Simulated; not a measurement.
# ZnCd2TeO2: from a guess to a relaxed structure, part 2 of 3

The task: take a trial cell of ZnCd2TeO2 to zero force and stress.

DFT PBE, scalar-relativistic, plane waves, PAW.

### Step 4. Full relaxation

The end of the coarse run is made exact in the group found at a tolerance of 0.06 Å and reduced to its primitive cell.

Contents of input.yaml:

```yaml
crystal:
  lattice:
    - [3.5905919006, 0.0, 0.0]
    - [-1.7952959503, 3.1095438005, 0.0]
    - [0.0, 0.0, 9.6393356752]
  atoms:
    - { symbol: Zn, position: [0.0, 0.0, 0.0] }
    - { symbol: Cd, position: [0.6666666667, 0.3333333333, 0.1963747522] }
    - { symbol: Cd, position: [0.3333333333, 0.6666666667, 0.8036252478] }
    - { symbol: Te, position: [0.0, 0.0, 0.5] }
    - { symbol: O, position: [0.6666666667, 0.3333333333, 0.6123890549] }
    - { symbol: O, position: [0.3333333333, 0.6666666667, 0.3876109451] }
basis:
  ecutwfc: 420
kpoints:
  mp_grid: { grid: [12, 12, 4] }
hamiltonian:
  xc: pbe
scf:
  occupations: { method: gaussian, width: 0.1 }
output:
  forces: true
  stress: true
  eigenvalues: true
relax:
  adjacent_minimum: "off"
  f_tol: 0.01
  max_steps: 80
  cell: { stress_tol: 0.05 }
```

Started as:

```console
> dft run input.yaml --threads 1 --pin off --max-ram 2560MiB --backend cpu --events-out ev --progress --plain --runs-dir out
```

The log of the run:

```text
Warning: RAYON_NUM_THREADS=1 ignored (pool sized by the plan → 1); use --threads N
Engine: dft, x86_64-unknown-linux-gnu
Pseudopotentials: kind: paw
Pseudopotential: Zn, paw, valence charge 12, recommended cutoff 420 eV (normal), Zn.paw
Pseudopotential: Cd, paw, valence charge 20, recommended cutoff 420 eV (normal), Cd.paw
Pseudopotential: Te, paw, valence charge 16, recommended cutoff 420 eV (normal), Te.paw
Pseudopotential: O, paw, valence charge 6, recommended cutoff 420 eV (normal), O.paw
Functional definition: PBE
  parameter kappa = 0.804
  parameter beta = 0.06672455060314922
  exchange = pbe_x(kappa = kappa, mu = beta*pi^2/3)
  correlation = pbe_c(beta = beta)
Crystal: 6 atoms, lattice volume = 107.624 Å³
Basis set: ecut = 420 eV, 2055 PW (Γ), exchange–correlation on 48×48×144 points (8 copies of the dense FFT grid, shifted against one another)
Bands: 48, of which v1, the nominal top of the filled ones, is band 40 counted from 1 (39 counted from 0)
Symmetry: 12 space group operations
Space group: P-3m1 (ITA 164), of the structure as read, at distance tolerance 4.8e-5 Å
k-points: 69 of 576
Non-local potential: Zn, projectors of the file, l = 0: 2, l = 1: 2, l = 2: 3, l = 3: 1
Non-local potential: Cd, projectors of the file, l = 0: 3, l = 1: 2, l = 2: 2, l = 3: 1
Non-local potential: Te, projectors of the file, l = 0: 2, l = 1: 2, l = 2: 2, l = 3: 2
Non-local potential: O, projectors of the file, l = 0: 2, l = 1: 2, l = 2: 1
PAW form: soft (Blöchl's): semilocal exchange-correlation on the pseudo side does not see the compensation charge
PAW one-centre angular grid: Zn, 590 points (default); XC on 64 Gauss nodes
PAW one-centre angular grid: Cd, 590 points (default); XC on 64 Gauss nodes
PAW one-centre angular grid: Te, 590 points (default); XC on 64 Gauss nodes
PAW one-centre angular grid: O, 110 points (default); XC on 64 Gauss nodes
Initial density: superposition of atomic densities (neutral atoms: chi_scale 0, normalization atom), corrected by the library's trained network
Initial wavefunctions: pseudopotential atomic-orbital guess
Functional: x = pbe(κ = 0.804, μ = 0.2195149727645171), c = pbe(β = 0.06672455060314922)
SCF iter   1: F=—  HF=-27939.107629 eV  |F-HF|=—  |Δ(HF+E_count)|=         —  Δρ=3.45e-3  dr2=6.01e-2  ethr=1.77e-3  ⟨swp⟩=7.0  Hψ=12549  notcnv=0  defer=9
preconditioner: auto → Kerker (q_TF=auto, 2.597 Å⁻¹)  [metal: Δε(μ)=0.073 eV  Ē_g=11.027 eV  σ=0.100 eV  W_gap=0.38  n_scr=36 (ndim 8)  ℏωp=26.3 eV  f_vac=0.000  D(μ)=1.37/eV (n_scr^D=4)]
SCF iter   2: F=—  HF=-27939.102695 eV  |F-HF|=—  |Δ(HF+E_count)|=   4.93e-3  Δρ=2.34e-3  dr2=3.57e-2  ethr=7.51e-5  ⟨swp⟩=1.7  Hψ=4307  notcnv=0  defer=11
SCF iter   3: F=—  HF=-27939.097176 eV  |F-HF|=—  |Δ(HF+E_count)|=   5.52e-3  Δρ=9.89e-4  dr2=4.07e-3  ethr=4.46e-5  ⟨swp⟩=1.6  Hψ=3250  notcnv=0  defer=11
SCF iter   4: F=—  HF=-27939.096443 eV  |F-HF|=—  |Δ(HF+E_count)|=   7.33e-4  Δρ=6.38e-4  dr2=9.30e-4  ethr=5.09e-6  ⟨swp⟩=2.0  Hψ=4112  notcnv=0  defer=11
SCF iter   5: F=—  HF=-27939.096339 eV  |F-HF|=—  |Δ(HF+E_count)|=   1.04e-4  Δρ=1.93e-4  dr2=1.51e-4  ethr=1.16e-6  ⟨swp⟩=2.0  Hψ=3773  notcnv=0  defer=11
SCF iter   6: F=—  HF=-27939.096327 eV  |F-HF|=—  |Δ(HF+E_count)|=   1.21e-5  Δρ=8.47e-5  dr2=1.95e-5  ethr=1.89e-7  ⟨swp⟩=2.1  Hψ=4180  notcnv=0  defer=11
SCF iter   7: F=—  HF=-27939.096361 eV  |F-HF|=—  |Δ(HF+E_count)|=   3.35e-5  Δρ=3.66e-5  dr2=2.22e-6  ethr=2.44e-8  ⟨swp⟩=2.0  Hψ=4955  notcnv=0  defer=12
SCF iter   8: F=—  HF=-27939.096361 eV  |F-HF|=—  |Δ(HF+E_count)|=   1.42e-7  Δρ=1.71e-5  dr2=4.10e-7  ethr=2.78e-9  ⟨swp⟩=2.1  Hψ=4253  notcnv=0  defer=12
SCF iter   9: F=-27939.096361 eV  HF=-27939.096361 eV  |F-HF|=4.11e-8  |Δ(HF+E_count)|=   4.25e-8  Δρ=4.78e-6  dr2=6.54e-8  ethr=1.25e-10  ⟨swp⟩=10.0  Hψ=14268  notcnv=0
SCF 1 converged in 9 iterations: F = -27939.096361 eV  dr2 = 6.54e-8
relax step   1: F+E_penalty+E_count = -27939.09636052 eV  Δ(F+E_penalty+E_count) = +0.000e0 eV  max|allowed force component| = 4.565e-2 eV/Å  Δτ_max = 0.0000 Å  P = +0.371 GPa  Ω = 107.624 Å³  (9 SCF iters, dr2 threshold 1.00e-7 eV, accepted)
Crystal: 6 atoms, lattice volume = 108.205 Å³
Basis set: ecut = 420 eV, 2073 PW (Γ), exchange–correlation on 48×48×144 points (8 copies of the dense FFT grid, shifted against one another)
Initial density: handed on by an earlier stage of this run
Initial wavefunctions: those handed on with the density
iter 1 solved again at ethr=6.36e-5 eV; its pass at ethr=3.10e-3 eV (dr2=5.09e-2 eV) is discarded
SCF iter   1: F=—  HF=-27939.103218 eV  |F-HF|=—  |Δ(HF+E_count)|=         —  Δρ=2.11e-3  dr2=5.08e-2  ethr=6.36e-5  ⟨swp⟩=1.2  Hψ=11567  notcnv=0
preconditioner: auto → Resta (q_TF=auto, 2.594 Å⁻¹)  ε∞=6.7  [insulator: Δε(μ)=0.108 eV  Ē_g=11.008 eV  σ=0.100 eV  W_gap=0.54  n_scr=36 (ndim 8)  ℏωp=26.2 eV  f_vac=0.000  D(μ)=1.32/eV (n_scr^D=4)  ε∞_Penn≈6.7]
SCF iter   2: F=—  HF=-27939.097873 eV  |F-HF|=—  |Δ(HF+E_count)|=   5.35e-3  Δρ=8.09e-4  dr2=7.73e-3  ethr=6.35e-5  ⟨swp⟩=1.1  Hψ=3317  notcnv=0
preconditioner: auto → Kerker (q_TF=auto, 2.594 Å⁻¹)  [metal: Δε(μ)=0.066 eV  Ē_g=11.017 eV  σ=0.100 eV  W_gap=0.33  n_scr=36 (ndim 8)  ℏωp=26.2 eV  f_vac=0.000  D(μ)=1.41/eV (n_scr^D=4)]
SCF iter   3: F=—  HF=-27939.097016 eV  |F-HF|=—  |Δ(HF+E_count)|=   8.57e-4  Δρ=2.52e-4  dr2=8.86e-5  ethr=9.67e-6  ⟨swp⟩=1.4  Hψ=3346  notcnv=0
SCF iter   4: F=—  HF=-27939.097064 eV  |F-HF|=—  |Δ(HF+E_count)|=   4.77e-5  Δρ=1.92e-4  dr2=3.49e-5  ethr=1.11e-7  ⟨swp⟩=2.0  Hψ=4962  notcnv=0
SCF iter   5: F=—  HF=-27939.097046 eV  |F-HF|=—  |Δ(HF+E_count)|=   1.79e-5  Δρ=5.56e-5  dr2=6.58e-6  ethr=4.36e-8  ⟨swp⟩=2.0  Hψ=4444  notcnv=0
SCF iter   6: F=—  HF=-27939.097045 eV  |F-HF|=—  |Δ(HF+E_count)|=   4.18e-7  Δρ=1.51e-5  dr2=5.66e-7  ethr=8.23e-9  ⟨swp⟩=2.0  Hψ=3865  notcnv=0
SCF iter   7: F=-27939.097045 eV  HF=-27939.097045 eV  |F-HF|=1.00e-8  |Δ(HF+E_count)|=   5.82e-8  Δρ=4.56e-6  dr2=4.04e-8  ethr=6.57e-10  ⟨swp⟩=6.1  Hψ=12793  notcnv=0
SCF 2 converged in 7 iterations: F = -27939.097045 eV  dr2 = 4.04e-8
relax step   2: F+E_penalty+E_count = -27939.09704525 eV  Δ(F+E_penalty+E_count) = -6.847e-4 eV  max|allowed force component| = 2.028e-2 eV/Å  Δτ_max = 0.0153 Å  P = -0.081 GPa  Ω = 108.205 Å³  energy of the carried Pulay correction = -9.988e-4 eV  (7 SCF iters, dr2 threshold 5.26e-7 eV, accepted)
Crystal: 6 atoms, lattice volume = 107.746 Å³
Basis set: ecut = 420 eV, 2061 PW (Γ), exchange–correlation on 48×48×144 points (8 copies of the dense FFT grid, shifted against one another)
iter 1 solved again at ethr=1.27e-6 eV; its pass at ethr=3.10e-3 eV (dr2=1.01e-3 eV) is discarded
SCF iter   1: F=—  HF=-27939.097999 eV  |F-HF|=—  |Δ(HF+E_count)|=         —  Δρ=1.17e-3  dr2=9.78e-4  ethr=1.27e-6  ⟨swp⟩=2.1  Hψ=14251  notcnv=0
preconditioner: auto → Kerker (q_TF=auto, 2.596 Å⁻¹)  [metal: Δε(μ)=0.070 eV  Ē_g=11.036 eV  σ=0.100 eV  W_gap=0.35  n_scr=36 (ndim 8)  ℏωp=26.3 eV  f_vac=0.000  D(μ)=1.43/eV (n_scr^D=4)]
SCF iter   2: F=—  HF=-27939.097779 eV  |F-HF|=—  |Δ(HF+E_count)|=   2.20e-4  Δρ=5.43e-4  dr2=2.53e-4  ethr=1.22e-6  ⟨swp⟩=2.0  Hψ=3537  notcnv=0
SCF iter   3: F=—  HF=-27939.097701 eV  |F-HF|=—  |Δ(HF+E_count)|=   7.74e-5  Δρ=8.25e-5  dr2=1.66e-5  ethr=3.16e-7  ⟨swp⟩=2.0  Hψ=4383  notcnv=0
SCF iter   4: F=—  HF=-27939.097736 eV  |F-HF|=—  |Δ(HF+E_count)|=   3.44e-5  Δρ=3.61e-5  dr2=2.87e-6  ethr=2.07e-8  ⟨swp⟩=2.1  Hψ=4455  notcnv=0
SCF iter   5: F=—  HF=-27939.097736 eV  |F-HF|=—  |Δ(HF+E_count)|=   2.45e-7  Δρ=3.02e-5  dr2=1.31e-6  ethr=3.58e-9  ⟨swp⟩=2.0  Hψ=4751  notcnv=0
SCF iter   6: F=—  HF=-27939.097735 eV  |F-HF|=—  |Δ(HF+E_count)|=   3.90e-7  Δρ=8.91e-6  dr2=1.76e-7  ethr=1.64e-9  ⟨swp⟩=2.0  Hψ=4353  notcnv=0
SCF iter   7: F=—  HF=-27939.097735 eV  |F-HF|=—  |Δ(HF+E_count)|=   1.89e-8  Δρ=3.49e-6  dr2=4.42e-8  ethr=5.25e-11  ⟨swp⟩=5.8  Hψ=13023  notcnv=0
SCF iter   8: F=-27939.097735 eV  HF=-27939.097735 eV  |F-HF|=3.21e-9  |Δ(HF+E_count)|=   3.50e-9  Δρ=1.25e-6  dr2=4.45e-9  ethr=5.25e-11  ⟨swp⟩=4.0  Hψ=10602  notcnv=0
SCF 3 converged in 8 iterations: F = -27939.097735 eV  dr2 = 4.45e-9
relax step   3: F+E_penalty+E_count = -27939.09773519 eV  Δ(F+E_penalty+E_count) = -6.899e-4 eV  max|allowed force component| = 2.287e-2 eV/Å  Δτ_max = 0.0087 Å  P = +0.151 GPa  Ω = 107.746 Å³  energy of the carried Pulay correction = -2.099e-4 eV  (8 SCF iters, dr2 threshold 4.20e-8 eV, rejected (line search))
Crystal: 6 atoms, lattice volume = 108.038 Å³
iter 1 solved again at ethr=3.82e-7 eV; its pass at ethr=3.10e-3 eV (dr2=3.06e-4 eV) is discarded
SCF iter   1: F=—  HF=-27939.097576 eV  |F-HF|=—  |Δ(HF+E_count)|=         —  Δρ=6.49e-4  dr2=2.99e-4  ethr=3.82e-7  ⟨swp⟩=2.3  Hψ=14221  notcnv=0
preconditioner: auto → Kerker (q_TF=auto, 2.595 Å⁻¹)  [metal: Δε(μ)=0.065 eV  Ē_g=11.026 eV  σ=0.100 eV  W_gap=0.33  n_scr=36 (ndim 8)  ℏωp=26.3 eV  f_vac=0.000  D(μ)=1.46/eV (n_scr^D=4)]
SCF iter   2: F=—  HF=-27939.097507 eV  |F-HF|=—  |Δ(HF+E_count)|=   6.86e-5  Δρ=3.24e-4  dr2=7.71e-5  ethr=3.74e-7  ⟨swp⟩=1.3  Hψ=3786  notcnv=0
SCF iter   3: F=—  HF=-27939.097502 eV  |F-HF|=—  |Δ(HF+E_count)|=   5.26e-6  Δρ=5.08e-5  dr2=3.81e-6  ethr=9.63e-8  ⟨swp⟩=2.0  Hψ=4952  notcnv=0
SCF iter   4: F=—  HF=-27939.097513 eV  |F-HF|=—  |Δ(HF+E_count)|=   1.15e-5  Δρ=3.55e-5  dr2=1.31e-6  ethr=4.76e-9  ⟨swp⟩=2.0  Hψ=4877  notcnv=0
SCF iter   5: F=—  HF=-27939.097513 eV  |F-HF|=—  |Δ(HF+E_count)|=   4.79e-7  Δρ=1.39e-5  dr2=5.00e-7  ethr=1.63e-9  ⟨swp⟩=2.0  Hψ=4520  notcnv=0
SCF iter   6: F=—  HF=-27939.097513 eV  |F-HF|=—  |Δ(HF+E_count)|=   5.65e-8  Δρ=5.21e-6  dr2=1.21e-7  ethr=6.25e-10  ⟨swp⟩=2.0  Hψ=3703  notcnv=0
SCF iter   7: F=—  HF=-27939.097513 eV  |F-HF|=—  |Δ(HF+E_count)|=   9.50e-9  Δρ=1.74e-6  dr2=2.09e-8  ethr=1.52e-10  ⟨swp⟩=1.2  Hψ=3598  notcnv=0
SCF iter   8: F=—  HF=-27939.097513 eV  |F-HF|=—  |Δ(HF+E_count)|=   1.93e-9  Δρ=6.77e-7  dr2=2.16e-9  ethr=2.61e-11  ⟨swp⟩=1.3  Hψ=3337  notcnv=0
SCF iter   9: F=—  HF=-27939.097513 eV  |F-HF|=—  |Δ(HF+E_count)|=  1.82e-10  Δρ=2.19e-7  dr2=6.15e-11  ethr=2.70e-12  ⟨swp⟩=2.0  Hψ=3973  notcnv=0
SCF iter  10: F=-27939.097513 eV  HF=-27939.097513 eV  |F-HF|=0.00e0  |Δ(HF+E_count)|=  7.28e-12  Δρ=7.07e-8  dr2=9.93e-12  ethr=1.00e-12  ⟨swp⟩=4.2  Hψ=11042  notcnv=0
SCF 4 converged in 10 iterations: F = -27939.097513 eV  dr2 = 9.93e-12
relax step   4: F+E_penalty+E_count = -27939.09751277 eV  Δ(F+E_penalty+E_count) = -4.675e-4 eV  max|allowed force component| = 2.321e-3 eV/Å  Δτ_max = 0.0049 Å  P = -0.027 GPa  Ω = 108.038 Å³  energy of the carried Pulay correction = -7.119e-4 eV  (10 SCF iters, accepted)
Basis set: ecut = 420 eV, 2061 PW (Γ), exchange–correlation on 50×50×144 points (8 copies of the dense FFT grid, shifted against one another)
Initial wavefunctions: pseudopotential atomic-orbital guess (no wavefunctions were taken with the density)
iter 1 solved again at ethr=7.32e-8 eV; its pass at ethr=3.10e-3 eV (dr2=5.86e-5 eV) is discarded
SCF iter   1: F=—  HF=-27939.098231 eV  |F-HF|=—  |Δ(HF+E_count)|=         —  Δρ=7.21e-5  dr2=2.54e-7  ethr=7.32e-8  ⟨swp⟩=3.8  Hψ=21241  notcnv=0
preconditioner: auto → Kerker (q_TF=auto, 2.595 Å⁻¹)  [metal: Δε(μ)=0.065 eV  Ē_g=11.027 eV  σ=0.100 eV  W_gap=0.33  n_scr=36 (ndim 8)  ℏωp=26.3 eV  f_vac=0.000  D(μ)=1.46/eV (n_scr^D=4)]
SCF iter   2: F=—  HF=-27939.098249 eV  |F-HF|=—  |Δ(HF+E_count)|=   1.81e-5  Δρ=3.69e-5  dr2=6.92e-8  ethr=3.17e-10  ⟨swp⟩=2.0  Hψ=5655  notcnv=0
SCF iter   3: F=—  HF=-27939.098259 eV  |F-HF|=—  |Δ(HF+E_count)|=   1.04e-5  Δρ=4.52e-6  dr2=4.25e-9  ethr=8.65e-11  ⟨swp⟩=2.0  Hψ=5177  notcnv=0
SCF iter   4: F=—  HF=-27939.098259 eV  |F-HF|=—  |Δ(HF+E_count)|=   8.64e-8  Δρ=1.26e-6  dr2=1.16e-9  ethr=5.31e-12  ⟨swp⟩=2.0  Hψ=4854  notcnv=0
SCF iter   5: F=—  HF=-27939.098259 eV  |F-HF|=—  |Δ(HF+E_count)|=   3.31e-9  Δρ=2.43e-7  dr2=1.44e-10  ethr=1.45e-12  ⟨swp⟩=2.0  Hψ=3851  notcnv=0
SCF iter   6: F=-27939.098259 eV  HF=-27939.098259 eV  |F-HF|=1.46e-11  |Δ(HF+E_count)|=  4.00e-11  Δρ=4.64e-8  dr2=1.92e-11  ethr=1.00e-12  ⟨swp⟩=5.4  Hψ=12237  notcnv=0
SCF 5 converged in 6 iterations: F = -27939.098259 eV  dr2 = 1.92e-11
relax step   5: F+E_penalty+E_count = -27939.09825915 eV  Δ(F+E_penalty+E_count) = -7.464e-4 eV  max|allowed force component| = 2.307e-3 eV/Å  Δτ_max = 0.0000 Å  P = -0.017 GPa  Ω = 108.038 Å³  stress off target by 4.56e-2 GPa  SCF on the basis re-selected at this cell (its energy is not comparable with the rows above)  (6 SCF iters)
basis re-selected at this cell: Δ(F+E_penalty+E_count) = -7.464e-4 eV, ΔP = +0.010 GPa vs the last step (what re-selecting the basis moved, of the pressure what is left beyond the Pulay correction that the steps carried, after the strain that the cell walked since its last selection, with what the two solves' SCF thresholds leave and, on support functions, any second-order correction that the steps lacked; it is no measure of the basis error at this ecutwfc). The dense FFT grid was sized anew with the basis: this SCF ran on 25×25×72 points, the steps before it on 24×24×72, so part of this shift can come from that change (see relax.cell in the input reference). This SCF's stress stands 4.56e-2 GPa from its target on what of the cell is left free (relax.cell.stress_tol is 5.00e-2 GPa) and its largest allowed force component is 2.31e-3 eV/Å (relax.f_tol is 1.00e-2 eV/Å): within both
SCF converged after 6 iterations
Free energy (F): -27939.098259 eV
Harris-Foulkes:  -27939.098259 eV  (|F-HF|=1.46e-11)
Internal energy: -27939.090950 eV  (E = F + TS)
E sigma→0 (E₀):  -27939.094605 eV
Entropy (-TS):   -0.007309 eV (-1.218 meV/atom)
Fermi energy:    11.452760 eV
--- Per-component energies (eV) ---
  E_band       = -1071.359196
  E_kinetic    = 1666.450467
  E_local      = -9580.256852  (includes V_loc(G=0)·N_el)
  E_nonlocal   = 461.411705
  E_hartree    = 4543.596830
  E_xc         = -761.812436
  E_vxc        = -786.374801  (∫ρ·V_xc dr)
  E_paw        = -14966.573709  (= ΣΔE_a)
  E_vpaw       = -1919.787343  (= ΣTr[D̂ρ^β])
  E_aug_tail   = 0.003965  (compensation charges beyond the density's cutoff)
  E_ewald      = -9301.910920
  E_smearing   = -0.007309  (= −TS)
  E_closure    = 0.000000  (closes the sum)
  Σ components = -27939.098259   (vs F -27939.098259, Δ=0.00e0)
--- Forces (eV/Å), atoms counted from 1 ---
  atom   1  Zn    -0.00000000     0.00000000     0.00000000
  atom   2  Cd     0.00000000     0.00000000     0.00230676
  atom   3  Cd    -0.00000000    -0.00000000    -0.00230676
  atom   4  Te    -0.00000000     0.00000000     0.00000000
  atom   5  O     -0.00000000     0.00000000    -0.00202033
  atom   6  O      0.00000000    -0.00000000     0.00202033
  max |Σ_I F_I| component: 7.05e-17 eV/Å
--- Stress (GPa, compression-positive) ---
       -0.003289       0.000000      -0.000000
        0.000000      -0.003289       0.000000
       -0.000000       0.000000      -0.045634
  P = ⅓ Tr σ = -0.0174 GPa (-0.174 kbar)
--- Band table (eV; the first three rows and the last of 69) ---
  k-point 0: bands = ["-91.3540", "-91.3540", "-52.4203", "-52.4202", "-52.4070", "-52.4070", "-52.4070", "-52.4070", "-27.5038", "-27.5038", "-27.3660", "-27.3660", "-27.3410", "-8.7319", "-7.3124", "0.7957", "2.5260", "2.5725", "2.5763", "2.5763", "2.6575", "2.6575", "2.7223", "2.7223", "2.8267", "2.8267", "3.7606", "4.2363", "4.2626", "4.2626", "4.3770", "4.3770", "5.6551", "6.7486", "6.7486", "7.1531", "7.1531", "7.3466", "8.8302", "9.6676", "12.5700", "12.9737", "12.9737", "16.8090", "18.6942", "18.6942", "19.7383", "19.7383"]
  k-point 1: bands = ["-91.3540", "-91.3540", "-52.4203", "-52.4202", "-52.4070", "-52.4070", "-52.4070", "-52.4070", "-27.5038", "-27.5038", "-27.3660", "-27.3660", "-27.3410", "-8.7318", "-7.3125", "0.7962", "2.5084", "2.5765", "2.5765", "2.5918", "2.6580", "2.6580", "2.7220", "2.7220", "2.8260", "2.8260", "3.7495", "4.2343", "4.2626", "4.2626", "4.3772", "4.3772", "5.7208", "6.7496", "6.7496", "7.1515", "7.1515", "7.2467", "8.9065", "9.5300", "12.9745", "12.9745", "12.9807", "16.0529", "18.6174", "18.6174", "19.9947", "19.9947"]
  k-point 2: bands = ["-91.3540", "-91.3540", "-52.4203", "-52.4202", "-52.4070", "-52.4070", "-52.4070", "-52.4070", "-27.5038", "-27.5038", "-27.3660", "-27.3660", "-27.3410", "-8.7318", "-7.3126", "0.7968", "2.4967", "2.5767", "2.5767", "2.6052", "2.6586", "2.6586", "2.7216", "2.7216", "2.8254", "2.8254", "3.7386", "4.2323", "4.2626", "4.2626", "4.3775", "4.3775", "5.7934", "6.7506", "6.7506", "7.1422", "7.1499", "7.1499", "9.0105", "9.3748", "12.9754", "12.9754", "13.5584", "15.2384", "18.5553", "18.5553", "20.4992", "20.5563"]
  k-point 68: bands = ["-91.3539", "-91.3539", "-52.4199", "-52.4199", "-52.4096", "-52.4096", "-52.4095", "-52.4095", "-27.4962", "-27.4962", "-27.3720", "-27.3720", "-27.3309", "-7.3840", "-7.3840", "-1.2056", "2.4180", "2.5953", "2.5953", "2.6704", "2.6704", "2.6791", "2.6909", "2.8129", "2.8158", "2.8158", "4.1771", "4.1771", "4.2677", "4.2677", "4.2997", "4.5033", "4.5033", "5.3904", "7.6144", "7.6144", "9.2695", "9.5566", "9.9093", "9.9093", "12.1292", "13.0270", "13.1662", "13.1662", "13.7720", "13.7720", "16.0736", "16.0736"]
--- Relaxed structure (4 steps of the walk, 3 accepted, 1 SCFs on fresh bases) ---
  F+E_penalty+E_count = -27939.09825915 eV   max|allowed force component| = 2.307e-3 eV/Å   (the final SCF, on the basis selected at the relaxed cell)
  cell:  # Å, volume = 108.0377 Å³
    - [3.60352865557659, 4.652144911684616e-33, 1.1540786585553872e-19]
    - [-1.801764327788295, 3.1207473589945125, -5.77039329277697e-20]
    - [3.0982500639007224e-19, 1.5611488180476874e-33, 9.607022323669572]
  atoms:
    - { symbol: Zn, position: [-3.0176077242792726e-35, -1.7209846712455514e-34, 3.749228539593693e-21] }
    - { symbol: Cd, position: [0.6666666666666666, 0.33333333333333337, 0.19795030814077882] }
    - { symbol: Cd, position: [0.33333333333333337, 0.6666666666666667, 0.8020496918592213] }
    - { symbol: Te, position: [-1.925929944387236e-34, 7.564590541838458e-35, 0.5] }
    - { symbol: O, position: [0.6666666666666666, 0.33333333333333337, 0.6130058970229086] }
    - { symbol: O, position: [0.33333333333333337, 0.6666666666666667, 0.3869941029770913] }
```

Wall time 1.9 min (1 thread of Intel Xeon Platinum 8259CL at 2.50GHz (Skylake/Cascade Lake), shared host); peak memory 0.65 GiB.

Relaxation path:

| step | E - E(step 1) (eV/cell) | largest force component (eV/Å) | pressure (GPa) | volume (Å³) |
| --- | --- | --- | --- | --- |
| 1 | 0.0000 | 0.0456 | 0.37 | 107.62 |
| 2 | -0.0007 | 0.0203 | -0.08 | 108.20 |
| 3 | -0.0014 | 0.0229 | 0.15 | 107.75 |
| 4 | -0.0012 | 0.0023 | -0.03 | 108.04 |
| 5 | -0.0019 | 0.0023 | -0.02 | 108.04 |

Step 1 is the start. Step 5 repeats the geometry before it on a plane-wave basis chosen anew for that cell, so its energy need not be comparable with the rows above. Step 3 was tried and not accepted.

|  | before | after | change |
| --- | --- | --- | --- |
| a (Å) | 3.591 | 3.604 | +0.4 % |
| b (Å) | 3.591 | 3.604 | +0.4 % |
| c (Å) | 9.639 | 9.607 | -0.3 % |
| volume (Å³/atom) | 17.94 | 18.01 | +0.4 % |
| shortest distance (Å) | 2.339 | 2.347 | +0.3 % |
| space group (0.01 Å) | P-3m1 | P-3m1 | same |

Forces and stress were held to the start's 12 operations: a distortion of lower symmetry was not tested.

(Continued in part 3 of 3.)
